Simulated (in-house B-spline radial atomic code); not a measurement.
# Cf⁵⁷⁺: excited configurations

How much energy does it take to promote electrons of Cf⁵⁷⁺ to other shells? Each configuration is solved by itself and compared with the reference.

The numbers are computed with in-house B-spline radial atomic code version 1 (Dirac-Hartree-Fock, average of configuration, Fermi nucleus, basis-set limit), except any that are marked as measured or tabulated.

### 1 The system

| Property | Result |
| --- | --- |
| element | californium (Z = 98) |
| charge | +57 |
| electrons | 41 |
| configuration | [Kr] 4d5 |
| Hamiltonian | Dirac-Coulomb |
| nucleus | Fermi, rms radius 5.843 fm |

Outer shells as boxes (Hund's rule):

[Kr] 4d5
```
[Kr] core
4d [↑ ][↑ ][↑ ][↑ ][↑ ]
```

The boxes draw the filling by Hund's rule, which heavy ions in jj coupling don't follow; these runs average over all states of the configuration.

Settings, as recorded:

```ini
Z = 98
electrons = 41.0
configuration = [Kr] 4d5
hamiltonian = dirac
method = hf
spin_polarised = False
nucleus = fermi
rms_radius = 5.843482606682491
mass_number = 251
atomic_mass = 251.079587171
speed_of_light = 137.035999084
```

This reference run was done before. Its total energy is -30549.582710 hartree, and its levels are (the highest eight at most):

```tsv
orbital	occupation	energy (eV)	<r> (bohr)
3p3/2	4	-8209.57	0.1422
3d3/2	4	-7597.81	0.1223
3d5/2	6	-7348.46	0.1277
4s1/2	2	-4549.48	0.2685
4p1/2	2	-4359.31	0.2637
4p3/2	4	-3940.43	0.2913
4d3/2	2	-3669.39	0.2785
4d5/2	3	-3587.74	0.2861
```

### 2 Configuration [Kr] 4d4 8d1

The settings differ from step 1 so:

```diff
@@ -2,3 +2,3 @@
 electrons = 41.0
-configuration = [Kr] 4d5
+configuration = [Kr] 4d4 8d1
 hamiltonian = dirac
```

From the run's result record (rounded, not every field):

```text
{
  "status": "converged",
  "scf [iteration, energy, orbital gradient]": [
    [1, -30270.4095734, 14.4],
    [2, -30442.3745253, 1.73],
    [3, -30445.0009175, 0.748],
    [4, -30445.4960746, 0.323],
    [5, -30445.6083154, 0.0443],
    [6, -30445.6104238, 0.00031],
    [7, -30445.6104239, 5.92e-06],
    [8, -30445.6104239, 8.5e-08]
  ],
  "energy [hartree]": {"total": -30445.6104239, "kinetic": 39280.411182, "nuclear": -75012.939079, "coulomb": 5674.61683168, "exact_exchange": -387.699358581},
  "breit [hartree]": {"gaunt": 51.20002, "retardation": -5.242416, "frequency_dependence": -1.374706},
  "qed [hartree]": {"self_energy": 44.86103, "uehling": -12.38848, "wichmann_kroll": 0.7056982},
  "recoil [hartree]": 0.03863329,
  "total_with_corrections [hartree]": -30367.8106547,
  "orbitals [hartree, bohr; first row names the columns]": [
    ["name", "occ", "eps", "<r>"],
    ["1s1/2", 2.0, -5116.2703, 0.012401],
    ["2s1/2", 2.0, -1082.6262, 0.051111],
    ["2p1/2", 2.0, -1049.5454, 0.041036],
    ["2p3/2", 4.0, -855.62686, 0.052049],
    ["3s1/2", 2.0, -366.35226, 0.13199],
    ["3p1/2", 2.0, -351.58961, 0.12348],
    ["3p3/2", 4.0, -304.45915, 0.14206],
    ["3d3/2", 4.0, -282.05538, 0.12216],
    ["3d5/2", 6.0, -272.86765, 0.12756],
    ["4s1/2", 2.0, -169.31128, 0.2677],
    ["4p1/2", 2.0, -162.30815, 0.26281],
    ["4p3/2", 4.0, -146.79374, 0.29028],
    ["4d3/2", 1.6, -136.99603, 0.27721],
    ["4d5/2", 2.4, -133.96555, 0.28466],
    ["8d3/2", 0.4, -29.200966, 1.4401],
    ["8d5/2", 0.6, -28.914582, 1.4549]
  ],
  "sum_r [bohr^k]": {"-1": 765.6847, "1": 7.548322, "2": 3.794217},
  "energy_minus_base [hartree]": 103.972286,
  "energy_minus_base_with_corrections [hartree]": 103.87919
}
```

Run time: 1 s. Hardware: 1 thread, shared host.

energy_minus_base is the energy less that of the reference run.

### 3 Run with [Ar] 3d9 4s2 4p6 4d5 8d1

The settings differ from step 2 so:

```diff
@@ -2,3 +2,3 @@
 electrons = 41.0
-configuration = [Kr] 4d4 8d1
+configuration = [Ar] 3d9 4s2 4p6 4d5 8d1
 hamiltonian = dirac
```

Main fields:

```text
{
  "status": "converged",
  "scf [iteration, energy, orbital gradient]": [
    [1, -30131.2882904, 14.6],
    [2, -30302.3221395, 1.54],
    [3, -30304.7251327, 0.669],
    [4, -30305.1822469, 0.29],
    [5, -30305.2875907, 0.0384],
    [6, -30305.289392, 0.000301],
    [7, -30305.2893921, 5.6e-06],
    [8, -30305.2893921, 8.49e-08]
  ],
  "energy [hartree]": {"total": -30305.2893921, "kinetic": 39142.8250112, "nuclear": -74646.857654, "coulomb": 5578.00862882, "exact_exchange": -379.265378075},
  "breit [hartree]": {"gaunt": 50.90412, "retardation": -5.21219, "frequency_dependence": -1.37471},
  "qed [hartree]": {"self_energy": 44.87851, "uehling": -12.39362, "wichmann_kroll": 0.7059897},
  "recoil [hartree]": 0.03862363,
  "total_with_corrections [hartree]": -30227.7426721,
  "orbitals [hartree, bohr; first row names the columns]": [
    ["name", "occ", "eps", "<r>"],
    ["1s1/2", 2.0, -5120.0918, 0.012401],
    ["2s1/2", 2.0, -1086.3307, 0.051095],
    ["2p1/2", 2.0, -1053.2981, 0.041022],
    ["2p3/2", 4.0, -859.28969, 0.052021],
    ["3s1/2", 2.0, -368.63458, 0.13168],
    ["3p1/2", 2.0, -353.94891, 0.12314],
    ["3p3/2", 4.0, -306.5268, 0.14163],
    ["3d3/2", 3.6, -284.72189, 0.12158],
    ["3d5/2", 5.4, -275.45369, 0.12693],
    ["4s1/2", 2.0, -170.20906, 0.26668],
    ["4p1/2", 2.0, -163.28284, 0.26166],
    ["4p3/2", 4.0, -147.60573, 0.289],
    ["4d3/2", 2.0, -137.78985, 0.27579],
    ["4d5/2", 3.0, -134.71689, 0.28325],
    ["8d3/2", 0.4, -29.258598, 1.4373],
    ["8d5/2", 0.6, -28.971079, 1.4521]
  ],
  "sum_r [bohr^k]": {"-1": 761.9493, "1": 7.676545, "2": 3.844391},
  "energy_minus_base [hartree]": 244.293318,
  "energy_minus_base_with_corrections [hartree]": 243.947173
}
```

Run time: 1.1 s. Hardware: 1 thread, shared host.

### 4 Configuration [Ar] 3d10 4s2 4p5 4d5 8f1

The settings differ from step 3 so:

```diff
@@ -2,3 +2,3 @@
 electrons = 41.0
-configuration = [Ar] 3d9 4s2 4p6 4d5 8d1
+configuration = [Ar] 3d10 4s2 4p5 4d5 8f1
 hamiltonian = dirac
```

Main fields:

```text
{
  "status": "converged",
  "scf [iteration, energy, orbital gradient]": [
    [1, -30252.6936667, 16.1],
    [2, -30423.918116, 1.8],
    [3, -30426.8203401, 0.774],
    [4, -30427.3586326, 0.332],
    [5, -30427.4778578, 0.0475],
    [6, -30427.480354, 0.000479],
    [7, -30427.4803541, 4.76e-06],
    [8, -30427.4803541, 6.28e-08]
  ],
  "energy [hartree]": {"total": -30427.4803541, "kinetic": 39241.5560205, "nuclear": -74955.6900332, "coulomb": 5671.85658202, "exact_exchange": -385.202923415},
  "breit [hartree]": {"gaunt": 51.05529, "retardation": -5.223812, "frequency_dependence": -1.363361},
  "qed [hartree]": {"self_energy": 44.8263, "uehling": -12.38398, "wichmann_kroll": 0.705367},
  "recoil [hartree]": 0.0386271,
  "total_with_corrections [hartree]": -30349.8259187,
  "orbitals [hartree, bohr; first row names the columns]": [
    ["name", "occ", "eps", "<r>"],
    ["1s1/2", 2.0, -5116.6866, 0.0124],
    ["2s1/2", 2.0, -1082.6732, 0.051108],
    ["2p1/2", 2.0, -1049.6343, 0.041034],
    ["2p3/2", 4.0, -855.65968, 0.052049],
    ["3s1/2", 2.0, -366.31415, 0.132],
    ["3p1/2", 2.0, -351.53152, 0.12359],
    ["3p3/2", 4.0, -304.40898, 0.14224],
    ["3d3/2", 4.0, -282.04651, 0.12216],
    ["3d5/2", 6.0, -272.85973, 0.12756],
    ["4s1/2", 2.0, -169.11954, 0.26772],
    ["4p1/2", 1.6667, -162.36046, 0.26271],
    ["4p3/2", 3.3333, -146.86432, 0.29009],
    ["4d3/2", 2.0, -136.88624, 0.27728],
    ["4d5/2", 3.0, -133.85897, 0.2847],
    ["8f5/2", 0.42857, -27.847211, 1.4583],
    ["8f7/2", 0.57143, -27.749074, 1.464]
  ],
  "sum_r [bohr^k]": {"-1": 765.1005, "1": 7.561884, "2": 3.850202},
  "energy_minus_base [hartree]": 122.102356,
  "energy_minus_base_with_corrections [hartree]": 121.863926
}
```

Wall time 1.3 s (1 thread, shared host).

Radial density 4πr²n(r) and radial functions P(r) = rR(r):

```tsv
r (bohr)	4πr²n	4p3/2	4d5/2	8f7/2
0.00142	49.08	0.0168	0.0001	0.0000
0.00219	77.64	0.0364	0.0005	0.0000
0.00336	112.6	0.0763	0.0017	0.0000
0.00518	145.1	0.1560	0.0055	0.0000
0.00797	157.8	0.3020	0.0177	0.0001
0.0123	144.6	0.5397	0.0547	0.0007
0.0189	139.0	0.8346	0.1550	0.0031
0.0290	175.3	1.0001	0.3918	0.0133
0.0447	184.9	0.6294	0.8368	0.0511
0.0688	150.2	-0.5062	1.3246	0.1626
0.106	177.1	-1.3910	1.1373	0.3834
0.163	100.7	-0.1286	-0.4353	0.5037
0.251	67.15	2.0372	-2.0722	-0.0468
0.386	25.36	1.5619	-1.4965	-0.5416
0.594	1.024	0.2501	-0.2702	0.6288
0.914	0.3976	0.0052	-0.0073	-0.6223
1.41	0.4962	0.0000	0.0000	0.6946
2.16	0.2471	0.0000	0.0000	0.5013
3.33	2.224e-05	0.0000	0.0000	0.0048
5.12	1.158e-09	0.0000	0.0000	0.0000
```

On the record's full grid the radial density has clear maxima near r = 0.0080, 0.036, 0.11, 0.91, 1.7 bohr.

### 5 Configuration [Ar] 3d10 4s2 4p5 4d5 7s1

The settings differ from step 4 so:

```diff
@@ -2,3 +2,3 @@
 electrons = 41.0
-configuration = [Ar] 3d10 4s2 4p5 4d5 8f1
+configuration = [Ar] 3d10 4s2 4p5 4d5 7s1
 hamiltonian = dirac
```

Main fields:

```text
{
  "status": "converged",
  "scf [iteration, energy, orbital gradient]": [
    [1, -30268.7370063, 16.1],
    [2, -30439.5330601, 1.8],
    [3, -30442.4677137, 0.772],
    [4, -30443.0108326, 0.331],
    [5, -30443.1307424, 0.0476],
    [6, -30443.1332896, 0.000467],
    [7, -30443.1332898, 3.44e-06],
    [8, -30443.1332898, 4.98e-08]
  ],
  "energy [hartree]": {"total": -30443.1332898, "kinetic": 39264.7842903, "nuclear": -75008.1076399, "coulomb": 5685.51525393, "exact_exchange": -385.325194098},
  "breit [hartree]": {"gaunt": 51.08154, "retardation": -5.226946, "frequency_dependence": -1.362878},
  "qed [hartree]": {"self_energy": 44.8555, "uehling": -12.39228, "wichmann_kroll": 0.7058066},
  "recoil [hartree]": 0.03866452,
  "total_with_corrections [hartree]": -30365.4338838,
  "orbitals [hartree, bohr; first row names the columns]": [
    ["name", "occ", "eps", "<r>"],
    ["1s1/2", 2.0, -5116.2533, 0.0124],
    ["2s1/2", 2.0, -1082.3084, 0.051108],
    ["2p1/2", 2.0, -1049.2491, 0.041035],
    ["2p3/2", 4.0, -855.28798, 0.05205],
    ["3s1/2", 2.0, -365.99135, 0.132],
    ["3p1/2", 2.0, -351.19724, 0.12359],
    ["3p3/2", 4.0, -304.07912, 0.14224],
    ["3d3/2", 4.0, -281.71056, 0.12217],
    ["3d5/2", 6.0, -272.52554, 0.12757],
    ["4s1/2", 2.0, -168.81853, 0.26771],
    ["4p1/2", 1.6667, -162.04951, 0.26273],
    ["4p3/2", 3.3333, -146.55661, 0.29012],
    ["4d3/2", 2.0, -136.57462, 0.27732],
    ["4d5/2", 3.0, -133.54847, 0.28474],
    ["7s1/2", 1.0, -43.444288, 1.0033]
  ],
  "sum_r [bohr^k]": {"-1": 765.6355, "1": 7.104051, "2": 2.565366},
  "energy_minus_base [hartree]": 106.44942,
  "energy_minus_base_with_corrections [hartree]": 106.255961
}
```

It took 0.95 s on 1 thread, shared host.

### 6 [Ar] 3d9 4s2 4p6 4d5 4f1

The settings differ from step 5 so:

```diff
@@ -2,3 +2,3 @@
 electrons = 41.0
-configuration = [Ar] 3d10 4s2 4p5 4d5 7s1
+configuration = [Ar] 3d9 4s2 4p6 4d5 4f1
 hamiltonian = dirac
```

Main fields:

```text
{
  "status": "converged",
  "scf [iteration, energy, orbital gradient]": [
    [1, -30222.2217847, 14.6],
    [2, -30393.3525704, 1.61],
    [3, -30396.2710751, 0.69],
    [4, -30396.8107184, 0.295],
    [5, -30396.9302398, 0.0422],
    [6, -30396.9327078, 0.00028],
    [7, -30396.9327079, 7.45e-06],
    [8, -30396.9327079, 6.94e-08]
  ],
  "energy [hartree]": {"total": -30396.9327079, "kinetic": 39231.6657416, "nuclear": -74938.569076, "coulomb": 5691.3603254, "exact_exchange": -381.389698886},
  "breit [hartree]": {"gaunt": 50.929, "retardation": -5.219212, "frequency_dependence": -1.373407},
  "qed [hartree]": {"self_energy": 44.86914, "uehling": -12.39187, "wichmann_kroll": 0.7058896},
  "recoil [hartree]": 0.03863963,
  "total_with_corrections [hartree]": -30319.3745285,
  "orbitals [hartree, bohr; first row names the columns]": [
    ["name", "occ", "eps", "<r>"],
    ["1s1/2", 2.0, -5117.0836, 0.012401],
    ["2s1/2", 2.0, -1083.238, 0.051094],
    ["2p1/2", 2.0, -1050.225, 0.04102],
    ["2p3/2", 4.0, -856.19493, 0.052018],
    ["3s1/2", 2.0, -365.60024, 0.13175],
    ["3p1/2", 2.0, -350.90381, 0.12321],
    ["3p3/2", 4.0, -303.54495, 0.14176],
    ["3d3/2", 3.6, -281.69386, 0.1217],
    ["3d5/2", 5.4, -272.43739, 0.12706],
    ["4s1/2", 2.0, -167.87423, 0.2676],
    ["4p1/2", 2.0, -160.93381, 0.26265],
    ["4p3/2", 4.0, -145.40749, 0.29027],
    ["4d3/2", 2.0, -135.54252, 0.27724],
    ["4d5/2", 3.0, -132.5068, 0.28478],
    ["4f5/2", 0.42857, -121.33244, 0.25512],
    ["4f7/2", 0.57143, -120.38307, 0.25842]
  ],
  "sum_r [bohr^k]": {"-1": 764.9259, "1": 6.505722, "2": 1.586595},
  "energy_minus_base [hartree]": 152.650002,
  "energy_minus_base_with_corrections [hartree]": 152.315316
}
```

Wall time 1.1 s (1 thread, shared host).

### 7 The excitation energies

| net move | configuration | energy above the reference (eV) | with Breit, QED, recoil (eV) | largest <r> (bohr) |
| --- | --- | --- | --- | --- |
| 4d → 8d | [Kr] 4d4 8d1 | 2829.23 | 2826.70 | 1.45 |
| 4p → 7s | [Ar] 3d10 4s2 4p5 4d5 7s1 | 2896.64 | 2891.37 | 1.00 |
| 4p → 8f | [Ar] 3d10 4s2 4p5 4d5 8f1 | 3322.57 | 3316.09 | 1.46 |
| 3d → 4f | [Ar] 3d9 4s2 4p6 4d5 4f1 | 4153.82 | 4144.71 | 0.290 |
| 3d → 8d | [Ar] 3d9 4s2 4p6 4d5 8d1 | 6647.56 | 6638.14 | 1.45 |

Quantum defects of the promoted electron, δ = n − ζ/√(−2ε) with ζ = 58 and ε its orbital energy in hartree:

| promotion | δ |
| --- | --- |
| 4d → 8d | 0.388 |
| 4p → 7s | 0.778 |
| 4p → 8f | 0.220 |
| 3d → 8d | 0.396 |

**Reading.** The lowest of them is 4d → 8d at 2829.23 eV and the highest 3d → 8d at 6647.56 eV. 2 of them lie more than 2 % above the ionisation threshold that Koopmans' theorem gives (3587.74 eV), where such states can decay by emitting an electron. Of those tabulated, the defect is largest for 7s (0.78) and least for 8f (0.22); at this charge much of the defect is relativistic. Two partly filled shells share a symmetry and can mix in the average, which may lower the energy, for: 4d → 8d; 3d → 4f; 3d → 8d. These are averages over configurations, without correlation, not spectroscopic levels.
